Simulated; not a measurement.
# Ta2Ni: densities and their differences

For Ta2Ni at its listed geometry, this session asks how the density differs from that of free atoms, which states sit where, how the functional moves the density, how expansion changes the bonding charge and how the density follows a moved atom.

Program: an electronic-structure code. Level of theory: DFT r2SCAN, scalar-relativistic, plane waves, PAW. These are calculated values, not measurements.

## (1) The system as given

The structure is tetragonal, space group I4/mcm (No. 140). The conventional cell has a = 6.216 Å, b = 6.216 Å, c = 4.872 Å, α = 90.00°, β = 90.00°, γ = 90.00°. Ta (site symmetry m2m) is surrounded by 4 Ni at 2.64 Å and 3 Ta at 2.78 to 2.92 Å. Ni (site symmetry 422) is surrounded by 2 Ni at 2.44 Å and 8 Ta at 2.64 Å.

Coordinates:

```
CELL_PARAMETERS angstrom
0.00000 0.00000 4.87200
-3.10800 3.10800 2.43600
-3.10800 -3.10800 2.43600
ATOMIC_POSITIONS crystal
Ta 0.15800 0.50000 0.18400
Ta 0.34200 0.81600 0.50000
Ta 0.84200 0.50000 0.81600
Ta 0.65800 0.18400 0.50000
Ni 0.25000 0.00000 0.00000
Ni 0.75000 0.00000 0.00000
```

The structure comes from the Crystallography Open Database.

## (2) The base run

Contents of input.yaml:

```yaml
crystal:
  lattice:
    - [0.0, 0.0, 4.872]
    - [-3.108, 3.108, 2.436]
    - [-3.108, -3.108, 2.436]
  atoms:
    - { symbol: Ta, position: [0.158, 0.5, 0.184] }
    - { symbol: Ta, position: [0.342, 0.816, 0.5] }
    - { symbol: Ta, position: [0.842, 0.5, 0.816] }
    - { symbol: Ta, position: [0.658, 0.184, 0.5] }
    - { symbol: Ni, position: [0.25, 0.0, 0.0], spin: 2.0 }
    - { symbol: Ni, position: [0.75, 0.0, 0.0], spin: 2.0 }
magnetization:
  spin_polarized: true
basis:
  ecutwfc: 500
  fft_grid_basis: typed
kpoints:
  mp_grid: { grid: [10, 10, 10] }
hamiltonian:
  xc: r2scan
  pseudopotentials: { kind: paw }
scf:
  occupations: { method: gaussian, width: 0.05 }
output:
  forces: true
  stress: true
  eigenvalues: true
  bader: true
  write_density: true
  volumetric_format: npy
  populations: true
  elf: true
```

Launch:

```bash
$ dft run input.yaml --threads 2 --pin off --max-ram 4096MiB --backend cpu --events-out ev --progress --plain --runs-dir out
```

Output, cut to the lines that bear on the results:

```text
Warning: RAYON_NUM_THREADS=2 ignored (pool sized by the plan → 2); use --threads N
[...]
Pseudopotentials: kind: paw
Pseudopotential: Ta, paw, valence charge 13, recommended cutoff 500 eV (meta_gga), Ta.paw
Pseudopotential: Ni, paw, valence charge 18, recommended cutoff 500 eV (meta_gga), Ni.paw
Functional definition: r2SCAN
[...]
Crystal: 6 atoms, lattice volume = 94.124 Å³
Basis set: ecut = 500 eV, 2389 PW (Γ), exchange–correlation on 144×160×160 points (64 copies of the dense FFT grid, shifted against one another)
Bands: 56, of which v1, the nominal top of the filled ones, is band 44 counted from 1 (43 counted from 0)
Symmetry: 16 space group operations
Space group: I4/mcm (ITA 140), of the structure as read, at distance tolerance 4.5e-5 Å
Magnetic group: BNS 140.541 (UNI 1201), of the structure as read, at distance tolerance 4.5e-5 Å
k-points: 102 of 1000
[...]
WARN: the starting moments were not kept: the SCF closed with an absolute magnetisation of 6.7e-5 μB, where they sum to 4 μB in size (2 sites). That is at most 0.1 of that sum. Measured as dr2_m measures the in/out step, that magnetisation stands 2.1e-9 eV from none, at or under the [...]
--- Stress (GPa, compression-positive) ---
       -3.227800       0.000000       0.000000
        0.000000      -3.227800       0.000000
       -0.000000       0.000000      -3.814960
  P = ⅓ Tr σ = -3.4235 GPa (-34.235 kbar)
--- Band table (eV; the first three rows and the last of 204) ---
[...]
--- Löwdin populations: 6 sites ---
  site symbol       q [e]    m [muB]
     0     Ta     12.9300    -0.0000
     1     Ta     12.9300    -0.0000
     2     Ta     12.9300    -0.0000
     3     Ta     12.9300    -0.0000
     4     Ni     17.6387     0.0000
     5     Ni     17.6387     0.0000
  spilling = 0.011394 (of n_electrons = 88.000000)
--- Bader charges: 6 sites ---
  site symbol  charge [e]  shift [e]    m [muB]
     0     Ta      0.6426     0.0002     0.0000
     1     Ta      0.6426     0.0002     0.0000
     2     Ta      0.6426     0.0002     0.0000
     3     Ta      0.6426     0.0002     0.0000
     4     Ni     -1.2855     0.0003     0.0000
     5     Ni     -1.2850     0.0003     0.0000
  estimated error of the sums over rays = 6.8e-4 e
```

It took 6.8 min on 2 threads of Arm Neoverse N1, shared host; peak memory 1.3 GiB.

## (3) Density, ELF and deformation density

The maps below are laid out on this run's own conventional cell (a, b, c = 6.216, 6.216, 4.872 Å).

Density in a lattice plane of the grid's cell (edges 6.22 and 6.22 Å, at 0.000 of the third edge), which holds Ta.

Values in e/Å³, 12 rows by 12 columns:
```
0.30 0.29 0.23 0.20 0.21 0.25 0.45 2.90 4.23 2.17 0.34 0.29
0.26 0.34 0.41 0.28 0.21 0.21 0.60 4.23 3.51 3.48 0.41 0.23
0.33 2.17 3.48 1.65 0.28 0.20 0.33 2.17 3.48 1.65 0.28 0.20
0.60 4.23 3.51 3.48 0.41 0.23 0.26 0.34 0.41 0.28 0.21 0.21
0.45 2.90 4.23 2.17 0.34 0.29 0.30 0.29 0.23 0.20 0.21 0.25
0.34 0.45 0.60 0.33 0.26 0.31 0.39 0.31 0.26 0.33 0.60 0.45
0.45 0.25 0.21 0.20 0.23 0.29 0.30 0.29 0.34 2.17 4.23 2.90
0.60 0.21 0.21 0.28 0.41 0.34 0.26 0.23 0.41 3.48 3.51 4.23
0.33 0.20 0.28 1.65 3.48 2.17 0.33 0.20 0.28 1.65 3.48 2.17
0.26 0.23 0.41 3.48 3.51 4.23 0.60 0.21 0.21 0.28 0.41 0.34
0.30 0.29 0.34 2.17 4.23 2.90 0.45 0.25 0.21 0.20 0.23 0.29
0.39 0.31 0.26 0.33 0.60 0.45 0.34 0.45 0.60 0.33 0.26 0.31
```
Columns run along the first of these edges and rows up along the second, over one cell in 12 and 12 even steps from the bottom left corner. Atoms in the plane (fractional): Ta at (0.16, 0.66), Ta at (0.34, 0.16), Ta at (0.84, 0.34), Ta at (0.66, 0.84).

ELF in the same plane.

Values, 12 rows by 12 columns:
```
0.39 0.41 0.38 0.33 0.38 0.44 0.20 0.69 0.65 0.62 0.17 0.41
0.33 0.17 0.16 0.17 0.41 0.38 0.24 0.65 0.05 0.69 0.16 0.38
0.12 0.62 0.69 0.57 0.17 0.33 0.12 0.62 0.69 0.57 0.17 0.33
0.24 0.65 0.05 0.69 0.16 0.38 0.33 0.17 0.16 0.17 0.41 0.38
0.20 0.69 0.65 0.62 0.17 0.41 0.39 0.41 0.38 0.33 0.38 0.44
0.28 0.20 0.24 0.12 0.33 0.38 0.33 0.38 0.33 0.12 0.24 0.20
0.20 0.44 0.38 0.33 0.38 0.41 0.39 0.41 0.17 0.62 0.65 0.69
0.24 0.38 0.41 0.17 0.16 0.17 0.33 0.38 0.16 0.69 0.05 0.65
0.12 0.33 0.17 0.57 0.69 0.62 0.12 0.33 0.17 0.57 0.69 0.62
0.33 0.38 0.16 0.69 0.05 0.65 0.24 0.38 0.41 0.17 0.16 0.17
0.39 0.41 0.17 0.62 0.65 0.69 0.20 0.44 0.38 0.33 0.38 0.41
0.33 0.38 0.33 0.12 0.24 0.20 0.28 0.20 0.24 0.12 0.33 0.38
```
Columns run along the first of these edges and rows up along the second, over one cell in 12 and 12 even steps from the bottom left corner. Atoms in the plane (fractional): Ta at (0.16, 0.66), Ta at (0.34, 0.16), Ta at (0.84, 0.34), Ta at (0.66, 0.84).

Both are smooth fields of the valence electrons: close to the nuclei they are not physical.

Maxima of ELF outside the ion cores: 0.65 between the atoms, 1.8 Å from Ta; 0.53 beside Ni, off the lines to its neighbours, 1.4 Å from Ni.

The reference for the deformation density is the superposition of neutral spherical atoms (taken from a run stopped after its first cycle, not shown).

Deformation density: the crystal less neutral atoms. These are valence pseudo-densities (PAW): inside the atomic spheres they are not the true ones.

Deformation density in a lattice plane of the grid's cell (edges 4.87 and 5.03 Å, at 0.000 of the third edge), which holds Ni.

Values in 10⁻³ e/Å³, 12 rows by 12 columns:
```
  25.49   23  -13.06   33.71   27.93  -14.56   25.49   23  -13.06   33.71   27.93  -14.56
  29.52   32.44   27.59   23.36  -11.17   24.60   29.52   32.44   27.59   23.36  -11.17   24.60
  32.35    4.48    4.34   32.26   51.22   51.55   32.35    4.48    4.34   32.26   51.22   51.55
  31.07  -28.21  -67.35  -28.94   29.41   52.01   31.07  -28.21  -67.35  -28.94   29.41   52.01
  16.37  -31.32  -80.42  -78.58  -30.31   15.69   16.37  -31.32  -80.42  -78.58  -30.31   15.69
   4.86  -21.44  -50.65  -46.60  -50.65  -21.44    4.86  -21.44  -50.65  -46.60  -50.65  -21.44
  16.37   15.69  -30.31  -78.58  -80.42  -31.32   16.37   15.69  -30.31  -78.58  -80.42  -31.32
  31.07   52.01   29.41  -28.94  -67.35  -28.21   31.07   52.01   29.41  -28.94  -67.35  -28.21
  32.35   51.55   51.22   32.26    4.34    4.48   32.35   51.55   51.22   32.26    4.34    4.48
  29.52   24.60  -11.17   23.36   27.59   32.44   29.52   24.60  -11.17   23.36   27.59   32.44
  25.49  -14.56   27.93   33.71  -13.06   23   25.49  -14.56   27.93   33.71  -13.06   23.00
  43.98  -45.89 -281.25  -22.71 -281.25  -45.89   43.98  -45.89 -281.25  -22.71 -281.25  -45.89
```
Columns run along the first of these edges and rows up along the second, over one cell in 12 and 12 even steps from the bottom left corner. Atoms in the plane (fractional): Ni at (0.25, 0.00), Ni at (0.75, 0.00).

- Ni–Ni (2.44 Å): Δρ is +0.04 e/Å³ at the midpoint.
- Ni–Ta (2.64 Å): Δρ is +0.02 e/Å³ at the midpoint.
- Ta–Ta (2.78 Å): Δρ is +0.03 e/Å³ at the midpoint.
- Outside the cores the largest gain is 0.07 e/Å³, 1.8 Å from a Ta nucleus, and the largest loss 0.09 e/Å³, at the edge of the Ta core regions.
- In all about 0.26 e an atom is rearranged against the free atoms.
- Bader charges: Ta +0.64 and Ni −1.28 e.

Does the calculation give a gap?

It is a metal at this level of theory.

## (4) Energy-resolved densities and projections

The windows are set from the levels of the base run, in eV from its Fermi level.

Contents of input.yaml:

```yaml
crystal:
  lattice:
    - [0.0, 0.0, 4.872]
    - [-3.108, 3.108, 2.436]
    - [-3.108, -3.108, 2.436]
  atoms:
    - { symbol: Ta, position: [0.158, 0.5, 0.184] }
    - { symbol: Ta, position: [0.342, 0.816, 0.5] }
    - { symbol: Ta, position: [0.842, 0.5, 0.816] }
    - { symbol: Ta, position: [0.658, 0.184, 0.5] }
    - { symbol: Ni, position: [0.25, 0.0, 0.0] }
    - { symbol: Ni, position: [0.75, 0.0, 0.0] }
magnetization:
  spin_polarized: true
basis:
  ecutwfc: 500
  fft_grid_basis: typed
kpoints:
  mp_grid: { grid: [10, 10, 10] }
hamiltonian:
  xc: r2scan
  pseudopotentials: { kind: paw }
scf:
  occupations: { method: gaussian, width: 0.05 }
  n_extra_bands: 8
output:
  forces: true
  stress: false
  eigenvalues: true
  bader: false
  write_density: false
  volumetric_format: npy
  populations: true
  band_densities:
    - { e_range: [-0.25, 0.25] }
    - { e_range: [-1.2, 0.0] }
    - { e_range: [0.0, 1.2] }
    - { e_range: [-9.0, -5.99] }
    - { e_range: [-5.99, -2.99] }
  dos:
    e_range: [-30, 8]
    de: 0.02
    method: { smearing: { sigma: 0.03, scheme: gaussian } }
    projected: { site_lists: { Ni: [Ni], Ta: [Ta] } }
checkpoint:
  read: start.run
  write: ck
  compress: false
  write_wavefunctions: false
  write_every: 100000
```

Launch:

```bash
$ dft run input.yaml --threads 2 --pin off --max-ram 4096MiB --backend cpu --events-out ev --progress --plain --runs-dir out
```

Output, cut to the lines that bear on the results:

```text
Warning: checkpoint.read: spin seed differs: saved 87e3b18fc63c…, current a6cfeb5ae9b3…; the loaded state replaces the seed-built initial guess (but the starting_ns of a DFT+U solve that opens without the state's occupation matrices), so the run may converge into the producing seed's [...]
Warning: RAYON_NUM_THREADS=2 ignored (pool sized by the plan → 2); use --threads N
scf.n_extra_bands = 8 over 44 filled bands (N_el = 88.0): the run solves 52 bands
[...]
[... 2 set-up lines as earlier in the session ...]
[...]
     3     Ta     12.9300    -0.0000
     4     Ni     17.6387     0.0000
     5     Ni     17.6387     0.0000
  spilling = 0.011394 (of n_electrons = 88.000000)
--- Band densities, each state counted as filled ---
  window                                       electrons  max residual (eV)  cut levels
  e_range: [-0.25, 0.25]             1.324000 + 1.324000             1.4e-4           0
  e_range: [-1.2, 0]                 3.774000 + 3.774000             4.7e-6           0
  e_range: [0, 1.2]                  3.027000 + 3.027000             1.7e-4           0
  e_range: [-9, -5.99]               0.815000 + 0.815000             4.3e-6           0
  e_range: [-5.99, -2.99]            7.654000 + 7.654000             4.7e-6           0
```

Wall time 11 min (2 threads of Arm Neoverse N1, shared host); peak memory 1.6 GiB.

```tsv
window (eV from the Fermi level)	what it holds	electrons a cell	main Löwdin character
−9.0 to −6.0 eV	the lower third of the occupied valence band	1.63	Ta 6s (55 %), Ni 4s (30 %) and Ta 5d (10 %)
−6.0 to −3.0 eV	the middle third of the occupied valence band	15.31	Ni 3d (50 %), Ta 5d (35 %) and Ta 6s (10 %)
−1.2 to 0.0 eV	the filled states just under the Fermi level	7.55	Ta 5d (75 %) and Ni 3d (20 %)
−0.25 to +0.25 eV	the states at the Fermi level	2.65	Ta 5d (75 %) and Ni 3d (20 %)
0.0 to +1.2 eV	the empty states just over the Fermi level	6.05	Ta 5d (75 %) and Ni 3d (20 %)
```

Density of the states at the Fermi level, scaled to one electron a cell, in a lattice plane of the grid's cell (edges 4.87 and 5.03 Å, at 0.000 of the third edge), which holds Ni.

Ten even steps from ' ' (4.30 × 10⁻³ per Å³) to '@' (325.20 × 10⁻³ per Å³):
```
          ::++++::                ::++++::      
            ..::..                  ..::..      
                                                
                                                
                                                
                                                
                                                
                                                
                                                
                                                
                                                
                                                
                                                
                                                
                                                
                                                
                                                
        ..::..                  ..::..          
        ::++++::                ::++++::        
        ::**@@**::              ::**@@**::      
```
Columns run along the first of these edges and rows up along the second, over one cell in 24 and 20 even steps from the bottom left corner. Atoms in the plane (fractional): Ni at (0.25, 0.00), Ni at (0.75, 0.00).

Löwdin projections on the PAW files' atomic orbitals give Ta 5d (75 %) and Ni 3d (20 %). In space (atomic cells sized by Bader volumes) the density divides as Ta about 65 % and Ni about 35 %. 

[end of part 1 of 4]
